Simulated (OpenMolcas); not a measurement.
# Ni⁴⁺ among point charges: CASSCF and CASPT2 levels and susceptibility, part 2 of 2

Aim: the splitting of the states of Ni⁴⁺ in the field of 5 point charges, its lowest levels with spin-orbit coupling and its magnetic susceptibility.

OpenMolcas 26.06; ANO-RCC-VDZP, DKH2, active space 6 electrons in 5 orbitals (3d), orbitals: per spin and parity. Surroundings: 5 point charges of -2.5 e arranged as a square pyramid (C4v), 2.25 Å from the ion, with the axial distance 2.677 Å. The steps go on from the part before.

**6. RASSI: spin-orbit coupling between the states**

a.inp

```
&RASSI
NrOfJobIphs=3 5 45 50
1 2 3 4 5
1 2 3 4 5 6 7 8 9 10 11 12 13 14 15 16 17 18 19 20 21 22 23 24 25 26 27
28 29 30 31 32 33 34 35 36 37 38 39 40 41 42 43 44 45
1 2 3 4 5 6 7 8 9 10 11 12 13 14 15 16 17 18 19 20 21 22 23 24 25 26 27
28 29 30 31 32 33 34 35 36 37 38 39 40 41 42 43 44 45 46 47 48 49 50
IphNames
JOB001
JOB002
JOB003
EJob
SpinOrbit
DIPRint=1.0
SOCoupling=1000.0
Subsets=2
Property=9
'ANGMOM' 1 'ANGMOM' 2 'ANGMOM' 3 'MLTPL  1' 1 'MLTPL  1' 2 'MLTPL  1' 3
'AMFI' 1 'AMFI' 2 'AMFI' 3
SOProperty=3
'ANGMOM' 1 'ANGMOM' 2 'ANGMOM' 3
```

Standard output:

```text
SPIN-FREE ENERGIES:
  (Shifted by EMIN (a.u.) =      -1526.4029383008)

 SF State       Relative EMIN(au)   Rel lowest level(eV)    D:o, cm**(-1)      L_eff

     1             0.0000000000        0.0000000000              0.0000         2.0
     2             0.0036981740        0.1006324418            811.6554         2.0
     3             0.0036981740        0.1006324418            811.6554         2.0
     4             0.0215874922        0.5874255896           4737.9069         2.0
     5             0.0288482075        0.7849997166           6331.4497         2.0
     6             0.1363373267        3.7099276569          29922.5845         4.9
     7             0.1363373267        3.7099276569          29922.5845         4.9
     8             0.1379782305        3.7545789248          30282.7213         4.8
     9             0.1394377769        3.7942952036          30603.0547         4.9
    10             0.1397592595        3.8030431910          30673.6120         4.9
    11             0.1397592595        3.8030431910          30673.6120         4.9
    12             0.1404548943        3.8219723803          30826.2862         4.9
    13             0.1434431913        3.9032880824          31482.1415         4.9
    14             0.1437519795        3.9116906373          31549.9127         4.8
    15             0.1437519795        3.9116906373          31549.9127         4.8
    16             0.1438460273        3.9142498089          31570.5538         4.8
    17             0.1543459157        4.1999663271          33875.0129         2.3
    18             0.1543459157        4.1999663271          33875.0129         2.3
    19             0.1565212618        4.2591605094          34352.4462         2.1
    20             0.1583521591        4.3089817631          34754.2817         3.1
    21             0.1609822966        4.3805514524          35331.5302         3.1
    22             0.1635503575        4.4504319493          35895.1544         3.0
    23             0.1635503575        4.4504319493          35895.1544         3.0
    24             0.1653774029        4.5001483862          36296.1445         2.7
    25             0.1653774029        4.5001483862          36296.1445         2.7
    26             0.1661970201        4.5224513061          36476.0297         2.9
    27             0.1751535684        4.7661714019          38441.7649         3.9
    28             0.1773111144        4.8248812207          38915.2915         3.9
    29             0.1773111144        4.8248812207          38915.2915         3.9
    30             0.1780550409        4.8451244899          39078.5645         4.0
    31             0.1824753323        4.9654067477          40048.7063         4.0
    32             0.1824999372        4.9660762797          40054.1064         4.1
    33             0.1824999372        4.9660762797          40054.1064         4.1
    34             0.1844469616        5.0190575132          40481.4289         4.1
    35             0.1847747929        5.0279782590          40553.3796         4.0
    51             0.1977321185        5.3805650489          43397.1838         6.0
    52             0.1977910519        5.3821687094          43410.1182         6.0
    53             0.2011794387        5.4743714121          44153.7832         5.9
    54             0.2011794387        5.4743714121          44153.7832         5.9
    55             0.2037267347        5.5436868656          44712.8500         5.7
Eigenvalues of complex Hamiltonian:
   -----------------------------------
  (Shifted by EMIN (a.u.) =      -1526.4029383008)

 SO State       Relative EMIN(au)   Rel lowest level(eV)    D:o, cm**(-1)     J-value

     1            -0.0028763394        0.0000000000              0.0000         3.9
     2            -0.0026334281        0.0066099529             53.3129         3.7
     3            -0.0026334281        0.0066099529             53.3129         3.7
     4            -0.0018132561        0.0289279695            233.3198         3.2
     5            -0.0017961260        0.0293941032            237.0794         3.2
     6             0.0012131368        0.1112803161            897.5363         2.3
     7             0.0012131368        0.1112803161            897.5363         2.3
     8             0.0035710921        0.1754435478           1415.0476         2.0
     9             0.0036336716        0.1771464233           1428.7823         1.9
    10             0.0041344643        0.1907736865           1538.6936         2.6
    11             0.0041344643        0.1907736865           1538.6936         2.6
    12             0.0042744968        0.1945841637           1569.4271         2.8
    13             0.0065574696        0.2567070191           2070.4817         1.5
    14             0.0065651909        0.2569171273           2072.1764         1.3
    15             0.0065651909        0.2569171273           2072.1764         1.3
    16             0.0194145002        0.6065646443           4892.2738         1.5
    17             0.0194155411        0.6065929679           4892.5022         1.5
    18             0.0209954456        0.6495843608           5239.2512         2.0
    19             0.0209954456        0.6495843608           5239.2512         2.0
    20             0.0216114759        0.6663474001           5374.4542         2.2
    21             0.0287813988        0.8614509395           6948.0704         2.2
    22             0.0292364208        0.8738327191           7047.9362         2.0
    23             0.0292364208        0.8738327191           7047.9362         2.0
    24             0.0303159396        0.9032079237           7284.8632         1.4
    25             0.0303163126        0.9032180740           7284.9451         1.4
    26             0.1339304322        3.7227019009          30025.6157         2.2
    27             0.1340289762        3.7253834205          30047.2437         2.0
    28             0.1344157382        3.7359077497          30132.1281         3.4
    29             0.1344157382        3.7359077497          30132.1281         3.4
    30             0.1346186426        3.7414290611          30176.6605         3.9
    31             0.1360865262        3.7813722073          30498.8237         3.7
    32             0.1365352921        3.7935837503          30597.3164         4.4
    33             0.1365352921        3.7935837503          30597.3164         4.4
    34             0.1369220472        3.8041078925          30682.1993         4.9
    35             0.1380159497        3.8338744964          30922.2832         3.5
    36             0.1382003728        3.8388929046          30962.7594         4.4
    37             0.1386556761        3.8512823388          31062.6869         3.5
    38             0.1386556761        3.8512823388          31062.6869         3.5
    39             0.1388032535        3.8552981230          31095.0764         2.8
    40             0.1394629096        3.8732482804          31239.8542         3.9
    41             0.1394629096        3.8732482804          31239.8542         3.9
Weights of the five most important spin-orbit-free states for each spin-orbit state.

 SO State  Total energy (au)           Spin-free states, spin, and weights
 -------------------------------------------------------------------------------------------------------
    1        -0.002876       1 2.0  0.7370    3 2.0  0.1298    2 2.0  0.1298    4 2.0  0.0007   19 1.0  0.0006
    2        -0.002633       1 2.0  0.7320    2 2.0  0.1414    3 2.0  0.1228    4 2.0  0.0010    5 2.0  0.0005
    3        -0.002633       1 2.0  0.7320    3 2.0  0.1414    2 2.0  0.1228    4 2.0  0.0010    5 2.0  0.0005
    4        -0.001813       1 2.0  0.7130    3 2.0  0.1408    2 2.0  0.1408    4 2.0  0.0034   23 1.0  0.0004
    5        -0.001796       1 2.0  0.7183    2 2.0  0.1389    3 2.0  0.1389    5 2.0  0.0020   23 1.0  0.0004
    6         0.001213       3 2.0  0.4942    2 2.0  0.4941    4 2.0  0.0062    5 2.0  0.0035   21 1.0  0.0009
    7         0.001213       2 2.0  0.4942    3 2.0  0.4941    4 2.0  0.0062    5 2.0  0.0035   21 1.0  0.0009
    8         0.003571       3 2.0  0.3499    2 2.0  0.3499    1 2.0  0.2853    4 2.0  0.0129   21 1.0  0.0007
    9         0.003634       3 2.0  0.3556    2 2.0  0.3556    1 2.0  0.2802    5 2.0  0.0067   20 1.0  0.0007
   10         0.004134       3 2.0  0.7844    2 2.0  0.1267    1 2.0  0.0794    4 2.0  0.0052    5 2.0  0.0026
   11         0.004134       2 2.0  0.7844    3 2.0  0.1267    1 2.0  0.0794    4 2.0  0.0052    5 2.0  0.0026
   12         0.004274       2 2.0  0.4960    3 2.0  0.4960    4 2.0  0.0046    5 2.0  0.0019   18 1.0  0.0004
```

These steps: 20 s of run time, 1 thread of Arm Neoverse V2, shared host.

States without spin-orbit coupling:

```
  state  degeneracy  E (cm-1)  free-ion L (%)
quintet           1         0         D (100)
quintet           2       812         D (100)
quintet           1      4738         D (100)
quintet           1      6331         D (100)
triplet           2     29923          H (96)
triplet           1     30283          H (88)
triplet           1     30603          H (93)
triplet           2     30674          H (89)
triplet           1     30826          H (91)
triplet           1     31482          H (88)
triplet           2     31550          H (88)
triplet           1     31571          H (88)
triplet           2     33875          P (59)
triplet           1     34352          P (71)
triplet           1     34754          F (85)
triplet           1     35332          F (86)
triplet           2     35895          F (72)
triplet           2     36296          F (70)
triplet           1     36476          F (67)
triplet           1     38442          G (96)
triplet           2     38915          G (80)
triplet           1     39079          G (80)
triplet           1     40049          G (79)
triplet           2     40054          G (85)
```

With spin-orbit coupling:

| E (cm-1) | Degeneracy | 2S+1 | g |
| --- | --- | --- | --- |
| 0.0 | 1 | 5 |  |
| 53.3 | 2 | 5 | 0.00 0.00 3.73 |
| 233.3 | 1 | 5 |  |
| 237.1 | 1 | 5 |  |
| 897.5 | 2 | 5 | 0.00 0.00 9.98 |
| 1415 | 1 | 5 |  |
| 1429 | 1 | 5 |  |
| 1539 | 2 | 5 | 0.00 0.00 3.11 |
| 1569 | 1 | 5 |  |
| 2070 | 1 | 5 |  |
| 2072 | 2 | 5 | 0.00 0.00 5.14 |
| 4892 | 1 | 5 |  |
| 4893 | 1 | 5 |  |
| 5239 | 2 | 5 | 0.00 0.00 5.97 |
| 5374 | 1 | 5 |  |
| 6948 | 1 | 5 |  |
| 7048 | 2 | 5 | 0.00 0.00 2.03 |
| 7285 | 1 | 5 |  |
| 7285 | 1 | 5 |  |
| 30026 | 1 | 3 |  |
| 30047 | 1 | 3 |  |
| 30132 | 2 | 3 | 0.00 0.00 8.35 |
| 30177 | 1 | 3 |  |
| 30499 | 1 | 3 |  |

The table of states holds 24 of 76 computed; the rest, higher up, is left out. Principal g values are given for doublets only; a zero marks a field direction without first-order Zeeman splitting.

Powder χT (cm³ K/mol): 0.28 at 2 K, 0.69 at 5 K, 1.38 at 10 K, 2.62 at 20 K, 4.16 at 50 K, 4.67 at 100 K, 4.84 at 150 K, 4.92 at 200 K, 4.97 at 250 K, 5.00 at 300 K.

Orbitals of the lowest block (energies include the constant potential of the surroundings):

```
shell     space  energy (hartree)  mean occupation  ⟨r²⟩ (bohr²)
   1s  inactive         -308.1981            2.000       0.00389
   2s  inactive          -38.1055            2.000        0.0700
   2p  inactive          -32.5641            6.000        0.0566
   3s  inactive           -4.4262            2.000         0.627
   3p  inactive           -2.7021            6.000         0.681
   3d      RAS2                              6.000         0.892
```

**7. CASPT2: IPEA 0.25, imaginary shift 0.1 (closed shells correlated: 3s 3p)**

a.inp

```
>>> COPY JOB001 $Project.JobIph
&CASPT2
Multistate=5 1 2 3 4 5
NoMult
Frozen=5
IPEA=0.25
Imaginary=0.1
MaxIter=60
WThr=0.0 0.3 0.05
PrWF=0.5
NoMix
>>> COPY JOB002 $Project.JobIph
&CASPT2
Multistate=45 1 2 3 4 5 6 7 8 9 10 11 12 13 14 15 16 17 18 19 20 21 22
23 24 25 26 27 28 29 30 31 32 33 34 35 36 37 38 39 40 41 42 43 44 45
NoMult
Frozen=5
IPEA=0.25
Imaginary=0.1
MaxIter=60
WThr=0.0 0.3 0.05
PrWF=0.5
NoMix
>>> COPY JOB003 $Project.JobIph
&CASPT2
Multistate=50 1 2 3 4 5 6 7 8 9 10 11 12 13 14 15 16 17 18 19 20 21 22
23 24 25 26 27 28 29 30 31 32 33 34 35 36 37 38 39 40 41 42 43 44 45 46
47 48 49 50
NoMult
Frozen=5
IPEA=0.25
Imaginary=0.1
MaxIter=60
WThr=0.0 0.3 0.05
PrWF=0.5
NoMix
```

Standard output, cut to the lines that bear on the results:

```text
[...]
      Active orbitals                            5
[...]
      E2 (Variational):          -0.2952985721
      Total energy:           -1526.6982368729
[...]
::    CASPT2 Root  1     Total energy:  -1526.69823687
::    CASPT2 Root  2     Total energy:  -1526.69442730
[...]
::    CASPT2 Root 27     Total energy:  -1526.45707309
::    CASPT2 Root 28     Total energy:  -1526.44089652
::    CASPT2 Root 29     Total energy:  -1526.42960711
::    CASPT2 Root 30     Total energy:  -1526.42960711
```

This run took 6.4 s in all on 1 thread of Arm Neoverse V2, shared host.

SS-CASPT2: lowest energy less the reference's lowest, -0.2953 hartree; reference weights 0.956 to 0.966.

Spin-free states:

```
  state  degeneracy  E (cm-1)  free-ion L (%)
quintet           1         0         D (100)
quintet           2       836         D (100)
quintet           1      4965         D (100)
quintet           1      6795         D (100)
triplet           2     29038          H (96)
triplet           1     29630          H (88)
triplet           2     29727          P (59)
triplet           2     29729          H (89)
triplet           1     29837          H (91)
triplet           1     29871          H (93)
triplet           1     30081          P (71)
triplet           1     30450          H (88)
triplet           2     30687          H (88)
triplet           1     30791          H (88)
triplet           1     31451          F (85)
triplet           1     32135          F (86)
triplet           2     32480          F (72)
triplet           2     32706          F (70)
triplet           1     32850          F (67)
triplet           1     36524          G (96)
triplet           2     36910          G (80)
triplet           1     37042          G (80)
triplet           1     38313          G (79)
triplet           2     38336          G (85)
```

With spin-orbit coupling:

```
E (cm-1)  Degeneracy  2S+1               g
       0           1     5                
      54           2     5  0.00 0.00 3.74
     240           1     5                
     240           1     5                
     920           2     5  0.00 0.00 9.98
    1430           1     5                
    1440           1     5                
    1560           2     5  0.00 0.00 3.09
    1590           1     5                
    2080           1     5                
    2080           2     5  0.00 0.00 5.16
    5150           1     5                
    5150           1     5                
    5470           2     5  0.00 0.00 5.76
    5590           1     5                
    7400           1     5                
    7490           2     5  0.00 0.00 2.24
    7700           1     5                
    7700           1     5                
   29090           1     3                
   29140           1     3                
   29160           1     3                
   29180           2     3  0.00 0.00 4.25
   29390           1     3
```

Powder χT (cm³ K/mol): 0.27 at 2 K, 0.68 at 5 K, 1.36 at 10 K, 2.59 at 20 K, 4.13 at 50 K, 4.65 at 100 K, 4.82 at 150 K, 4.90 at 200 K, 4.95 at 250 K, 4.98 at 300 K.

**8. The methods side by side**

A. CASSCF
B. SS-CASPT2, IPEA 0.25, imaginary shift 0.1 (closed shells correlated: 3s 3p)

```
method  ground state  first state of that spin (cm-1)  first gap with spin-orbit (cm-1)  χT at 300 K
     A       quintet                    quintet 811.7                              53.3         5.00
     B       quintet                    quintet 836.1                              54.1         4.98
```

**9. What came out**

What follows sums up all 2 parts.

| quantity | value |
| --- | --- |
| method | SS-CASPT2, IPEA 0.25, imaginary shift 0.1 (closed shells correlated: 3s 3p) |
| spin-free ground state | quintet, 1-fold in its orbital part |
| first state of the same spin within the active space | quintet at 836 cm⁻¹ |
| lowest level | 1-fold |
| next level | 54.1 cm⁻¹ |
| χT at 300 K | 4.98 cm³ K/mol |
| effective moment at 300 K | 6.31 μB |

Cost by method:

```
                                              method  time of its own steps  time with the reference
                                           A. CASSCF                   20 s                     20 s
B. SS-CASPT2, IPEA 0.25, imaginary shift 0.1, +3s 3p                  6.4 s                     26 s
```

Times are of one thread on a shared host.

**Reading.** The spin-free ground state (quintet) comes to 100 % from free-ion D terms and keeps the highest spin of the shell. χT at 300 K is 4.98, against 3.01 cm³ K/mol for the spin alone, so orbital moment adds to it. An active space of the d shell alone favours high spin; real ions in strong fields can be low spin. The field of point charges can differ much from that of real complexes. With metal d orbitals alone active, the gaps between spin states are rough; where two lie within a few thousand cm-1, their order is open. This is an electrostatic model: the charges have no orbitals.
